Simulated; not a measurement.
# C₃H₈Cl₂FHfN: single points with varied inputs

Aim: run C₃H₈Cl₂FHfN under a spread of inputs, and see what each costs and gives.

Program: an electronic-structure code, Gaussian basis. Level of theory: the settings change from run to run. These are calculated values, not measurements.

1 further run of the same task is left out (for a known fault of the program).

### 1 The relaxed structure

The structure was relaxed beforehand with PBE0-D4 in a triple-zeta def2 set. Hf takes a core potential in def2 sets; no spin-orbit term is included.

SMILES `CC(C)[NH][Hf]([F])([Cl])[Cl]`, 16 atoms, charge 0, spin multiplicity 1.

Atoms are counted from 1 here; the program's logs count them from 0.

Bond lengths: C1–C2 1.520 Å, C1–H9 1.093 Å, C1–H10 1.093 Å, C1–H11 1.093 Å, C2–C3 1.519 Å, C2–N4 1.459 Å, C2–H12 1.099 Å, C3–H13 1.095 Å, C3–H14 1.091 Å, C3–H15 1.095 Å, N4–Hf5 1.999 Å, N4–H16 1.015 Å, Hf5–F6 1.901 Å, Hf5–Cl7 2.356 Å, Hf5–Cl8 2.346 Å. Angles: C2–C1–H9 110.8°, C2–C1–H10 110.3°, C2–C1–H11 111.1°, H9–C1–H10 108.5°, H9–C1–H11 107.9°, H10–C1–H11 108.1°, C1–C2–C3 111.4°, C1–C2–N4 111.2°, C1–C2–H12 108.4°, C3–C2–N4 109.6°, C3–C2–H12 107.9°, N4–C2–H12 108.3°, C2–C3–H13 111.3°, C2–C3–H14 110.7°, C2–C3–H15 111.0°, H13–C3–H14 107.3°, H13–C3–H15 108.9°, H14–C3–H15 107.5° and more.

### 2 PBEsol/def2-mTZVPP

Set apart from the defaults: D3(BJ) with three-body dispersion, high accuracy.

Input file in.yaml:

```yaml
crystal:
  periodic: [false, false, false]
  atoms:
    - {symbol: C, position_ang: [-1.002388, -1.648639, 0.591515]}
    - {symbol: C, position_ang: [0.226474, -0.872855, 0.145302]}
    - {symbol: C, position_ang: [0.775139, -0.009387, 1.267574]}
    - {symbol: N, position_ang: [-0.068503, -0.038969, -1.014578]}
    - {symbol: Hf, position_ang: [0.071975, 1.934629, -1.299371]}
    - {symbol: F, position_ang: [-0.681026, 2.839597, 0.193829]}
    - {symbol: Cl, position_ang: [2.346201, 2.527823, -1.456518]}
    - {symbol: Cl, position_ang: [-1.078009, 2.374786, -3.296662]}
    - {symbol: H, position_ang: [-0.762545, -2.307875, 1.429557]}
    - {symbol: H, position_ang: [-1.791924, -0.961269, 0.906261]}
    - {symbol: H, position_ang: [-1.393934, -2.266943, -0.220256]}
    - {symbol: H, position_ang: [1.006684, -1.593229, -0.137954]}
    - {symbol: H, position_ang: [1.676584, 0.526721, 0.952963]}
    - {symbol: H, position_ang: [1.046812, -0.622271, 2.128443]}
    - {symbol: H, position_ang: [0.028676, 0.717458, 1.603419]}
    - {symbol: H, position_ang: [-0.400227, -0.599567, -1.793532]}
basis:
  gaussian: {orbitals: def2-mTZVPP}
hamiltonian: {xc: {name: PBEsol}, dispersion: d3bjatm}
accuracy: high
output: {forces: true}
```

The run is started by

```console
$ dft run in.yaml --threads 2 --pin off --events-out ev --progress --plain --max-ram 20480MiB --backend cpu
```

Standard output, cut to the lines that bear on the results:

```text
Functional definition: PBEsol
  name "PBEsol"
  cite "Perdew et al., Phys. Rev. Lett. 100, 136406 (2008) doi:10.1103/PhysRevLett.100.136406"
  cite "Perdew, Burke & Ernzerhof, Phys. Rev. Lett. 77, 3865 (1996) doi:10.1103/PhysRevLett.77.3865"
  parent pbesol
[...]
4979 factors; integrals over basis functions are off by at most 9.5e-8 eV
[...]
mean field -33725.56285600 eV, -1239.3915749504 hartree, gradient 2.9e-8 eV, S^2 0.000000; 0 other end points of the search recorded, 0 dependent functions left out
[...]
reference -33725.56286079 eV, -1239.3915751263 hartree; 44, 44 occupied and 191, 191 virtual orbitals, 4979 factors
Total energy: -33725.77631780 eV, -1239.3994195269 hartree
Atom 0 at    -1.002388    -1.648639     0.591515 Å, force     0.196429     0.117781    -0.086405 eV/Å
Atom 1 at     0.226474    -0.872855     0.145302 Å, force    -0.162352     0.149699     0.126711 eV/Å
Atom 2 at     0.775139    -0.009387     1.267574 Å, force    -0.088949    -0.132604    -0.220407 eV/Å
Atom 3 at    -0.068503    -0.038969    -1.014578 Å, force     0.138368     0.157757     0.319432 eV/Å
Atom 4 at     0.071975     1.934629    -1.299371 Å, force    -0.001453     0.068915    -0.101695 eV/Å
Atom 5 at    -0.681026     2.839597     0.193829 Å, force    -0.064037     0.072640     0.182198 eV/Å
Atom 6 at     2.346201     2.527823    -1.456518 Å, force     0.121435     0.014653     0.003932 eV/Å
Atom 7 at    -1.078009     2.374786    -3.296662 Å, force    -0.046405     0.005270    -0.085526 eV/Å
Atom 8 at    -0.762545    -2.307875     1.429557 Å, force     0.077780    -0.216672     0.270645 eV/Å
Atom 9 at    -1.791924    -0.961269     0.906261 Å, force    -0.255116     0.236024     0.098687 eV/Å
Atom 10 at    -1.393934    -2.266943    -0.220256 Å, force    -0.134958    -0.202892    -0.254021 eV/Å
Atom 11 at     1.006684    -1.593229    -0.137954 Å, force     0.268736    -0.241330    -0.106043 eV/Å
Atom 12 at     1.676584     0.526721     0.952963 Å, force     0.304833     0.185932    -0.116225 eV/Å
Atom 13 at     1.046812    -0.622271     2.128443 Å, force     0.090750    -0.201152     0.291289 eV/Å
Atom 14 at     0.028676     0.717458     1.603419 Å, force    -0.271042     0.250727     0.100190 eV/Å
Atom 15 at    -0.400227    -0.599567    -1.793532 Å, force    -0.174019    -0.264748    -0.422760 eV/Å
Dipole moment:    -0.111488    -0.679088     0.225743 e Å
```

It took 32 s on 2 threads of AMD EPYC 7R13, shared host; peak memory 1.7 GiB.

Largest force 0.528 eV/Å, dipole 3.48 D.

### 3 r2SCAN/def2-mTZVPP

Options: atoms shaken by 0.08 Å, D3(BJ) with three-body dispersion, high accuracy.

Input file in.yaml:

```yaml
crystal:
  periodic: [false, false, false]
  atoms:
    - {symbol: C, position_ang: [-1.040118, -1.683155, 0.701416]}
    - {symbol: C, position_ang: [0.181325, -0.765503, 0.190738]}
    - {symbol: C, position_ang: [0.773567, -0.160341, 1.277465]}
    - {symbol: N, position_ang: [0.011281, 0.051486, -0.976479]}
    - {symbol: Hf, position_ang: [0.173158, 1.981872, -1.176885]}
    - {symbol: F, position_ang: [-0.759939, 2.757690, 0.001789]}
    - {symbol: Cl, position_ang: [2.451026, 2.595387, -1.369098]}
    - {symbol: Cl, position_ang: [-1.115625, 2.386138, -3.299506]}
    - {symbol: H, position_ang: [-0.826135, -2.314958, 1.340173]}
    - {symbol: H, position_ang: [-1.738575, -1.075608, 0.892179]}
    - {symbol: H, position_ang: [-1.506160, -2.168977, -0.279996]}
    - {symbol: H, position_ang: [1.054724, -1.602455, -0.159877]}
    - {symbol: H, position_ang: [1.742794, 0.516521, 0.841636]}
    - {symbol: H, position_ang: [0.954327, -0.543281, 2.069797]}
    - {symbol: H, position_ang: [-0.120262, 0.758807, 1.697334]}
    - {symbol: H, position_ang: [-0.437377, -0.491259, -1.896854]}
basis:
  gaussian: {orbitals: def2-mTZVPP}
hamiltonian: {xc: {name: r2SCAN}, dispersion: d3bjatm}
accuracy: high
```

Launched as before.

Standard output:

```text
Functional definition: r2SCAN
  name "r2SCAN"
  cite "Furness, Kaplan, Ning, Perdew & Sun, J. Phys. Chem. Lett. 11, 8208 (2020) doi:10.1021/acs.jpclett.0c02405"
  cite "Furness, Kaplan, Ning, Perdew & Sun, J. Phys. Chem. Lett. 11, 9248 (2020) doi:10.1021/acs.jpclett.0c03077"
  parent r2scan
  parameter k0 = 0.174
  parameter k1 = 0.065
  parameter a1 = 4.9479
  exchange = r2scan_x(k0 = k0, k1 = k1, a1 = a1)
  correlation = r2scan_c
4979 factors; integrals over basis functions are off by at most 1.3e-7 eV
mean field evaluation 1: about -33780.8963 eV, gradient 9.8e1 eV
mean field evaluation 2: about -33649.4586 eV, gradient 2.3e2 eV
mean field evaluation 4: about -33800.5613 eV, gradient 1.6e1 eV
mean field evaluation 8: about -33801.2183 eV, gradient 7.4e-1 eV
mean field evaluation 16: about -33801.2239 eV, gradient 6.0e-4 eV
mean field -33801.22390070 eV, -1242.1720670583 hartree, gradient 4.7e-8 eV, S^2 0.000000; 0 other end points of the search recorded, 0 dependent functions left out
reference -33801.22390187 eV, -1242.1720671013 hartree; 44, 44 occupied and 191, 191 virtual orbitals, 4979 factors
Total energy: -33801.36261238 eV, -1242.1771646186 hartree
```

Run time: 39 s. Hardware: 2 threads of AMD EPYC 7R13, shared host; peak memory 1.8 GiB.

### 4 CAM-B3LYP/def2-mTZVPP

This run has D3(BJ) with three-body dispersion, relativity set to none.

Input file in.yaml:

```yaml
crystal:
  periodic: [false, false, false]
  atoms:
    - {symbol: C, position_ang: [-1.002388, -1.648639, 0.591515]}
    - {symbol: C, position_ang: [0.226474, -0.872855, 0.145302]}
    - {symbol: C, position_ang: [0.775139, -0.009387, 1.267574]}
    - {symbol: N, position_ang: [-0.068503, -0.038969, -1.014578]}
    - {symbol: Hf, position_ang: [0.071975, 1.934629, -1.299371]}
    - {symbol: F, position_ang: [-0.681026, 2.839597, 0.193829]}
    - {symbol: Cl, position_ang: [2.346201, 2.527823, -1.456518]}
    - {symbol: Cl, position_ang: [-1.078009, 2.374786, -3.296662]}
    - {symbol: H, position_ang: [-0.762545, -2.307875, 1.429557]}
    - {symbol: H, position_ang: [-1.791924, -0.961269, 0.906261]}
    - {symbol: H, position_ang: [-1.393934, -2.266943, -0.220256]}
    - {symbol: H, position_ang: [1.006684, -1.593229, -0.137954]}
    - {symbol: H, position_ang: [1.676584, 0.526721, 0.952963]}
    - {symbol: H, position_ang: [1.046812, -0.622271, 2.128443]}
    - {symbol: H, position_ang: [0.028676, 0.717458, 1.603419]}
    - {symbol: H, position_ang: [-0.400227, -0.599567, -1.793532]}
basis:
  gaussian: {orbitals: def2-mTZVPP}
hamiltonian: {xc: {name: CAM-B3LYP}, dispersion: d3bjatm, pseudopotentials: {relativity: none}}
output: {forces: true}
```

The command is unchanged.

Standard output, cut to the lines that bear on the results:

```text
Functional definition: CAM-B3LYP
  name "CAM-B3LYP"
  cite "Yanai, Tew & Handy, Chem. Phys. Lett. 393, 51 (2004) doi:10.1016/j.cplett.2004.06.011"
  cite "Iikura, Tsuneda, Yanai & Hirao, J. Chem. Phys. 115, 3540 (2001) doi:10.1063/1.1383587"
  cite "Becke, Phys. Rev. A 38, 3098 (1988) doi:10.1103/PhysRevA.38.3098"
  cite "Lee, Yang & Parr, Phys. Rev. B 37, 785 (1988) doi:10.1103/PhysRevB.37.785"
  cite "Vosko, Wilk & Nusair, Can. J. Phys. 58, 1200 (1980) doi:10.1139/p80-159"
[...]
  # Exact exchange under (alpha + beta erf(omega r))/r, Becke's under what is left of 1/r.
[...]
2222 factors; integrals over basis functions are off by at most 1.0e-3 eV
643 factors; integrals over basis functions are off by at most 1.0e-5 eV
[...]
Atom 6 at     2.346201     2.527823    -1.456518 Å, force     0.282695     0.086134    -0.013902 eV/Å
Atom 7 at    -1.078009     2.374786    -3.296662 Å, force    -0.140403     0.053102    -0.240078 eV/Å
Atom 8 at    -0.762545    -2.307875     1.429557 Å, force    -0.007166     0.021212    -0.028952 eV/Å
Atom 9 at    -1.791924    -0.961269     0.906261 Å, force     0.021929    -0.022770    -0.013033 eV/Å
Atom 10 at    -1.393934    -2.266943    -0.220256 Å, force     0.009956     0.023395     0.028669 eV/Å
Atom 11 at     1.006684    -1.593229    -0.137954 Å, force    -0.050887     0.051290     0.018067 eV/Å
Atom 12 at     1.676584     0.526721     0.952963 Å, force    -0.032862    -0.025333     0.019063 eV/Å
Atom 13 at     1.046812    -0.622271     2.128443 Å, force    -0.005786     0.020070    -0.024169 eV/Å
Atom 14 at     0.028676     0.717458     1.603419 Å, force     0.021816    -0.018575    -0.010408 eV/Å
Atom 15 at    -0.400227    -0.599567    -1.793532 Å, force    -0.006841     0.009016    -0.015918 eV/Å
Dipole moment:    -0.108837    -0.670825     0.216435 e Å
```

Wall time 14 s (2 threads of AMD EPYC 7R13, shared host); peak memory 1.1 GiB.

Largest force 0.296 eV/Å, dipole 3.43 D.

### 5 r2SCAN/def2-TZVPP

Set apart from the defaults: the search for lower states set to full.

in.yaml, as its differences from that of step 4:

```diff
@@ -20,4 +20,4 @@
 basis:
-  gaussian: {orbitals: def2-mTZVPP}
-hamiltonian: {xc: {name: CAM-B3LYP}, dispersion: d3bjatm, pseudopotentials: {relativity: none}}
-output: {forces: true}
+  gaussian: {orbitals: def2-TZVPP}
+hamiltonian: {xc: {name: r2SCAN}}
+scf: {lower_state_search: full}
```

The run is started by

```console
$ dft run in.yaml --threads 2 --pin off --events-out ev --progress --plain --max-ram 20480MiB --backend cuda --devices 0, --max-vram 18GiB
```

Standard output, cut to the lines that bear on the results:

```text
Functional definition: r2SCAN
  name "r2SCAN"
  cite "Furness, Kaplan, Ning, Perdew & Sun, J. Phys. Chem. Lett. 11, 8208 (2020) doi:10.1021/acs.jpclett.0c02405"
  cite "Furness, Kaplan, Ning, Perdew & Sun, J. Phys. Chem. Lett. 11, 9248 (2020) doi:10.1021/acs.jpclett.0c03077"
  parent r2scan
[...]
2269 factors; their error is unknown
[...]
mean field -33808.04361086 eV, -1242.4226867841 hartree, gradient 4.6e-5 eV, S^2 0.000000; 3 other end points of the search recorded, 0 dependent functions left out
reference -33808.04362643 eV, -1242.4226873562 hartree; 44, 44 occupied and 363, 363 virtual orbitals, 2269 factors
Total energy: -33808.04362643 eV, -1242.4226873562 hartree
```

Run time: 8.6 s. Hardware: 1 × H100 (card shared with other runs) with 2 threads of AMD EPYC 7R13, shared host; peak host memory 0.99 GiB.

[end of part 1 of 2]
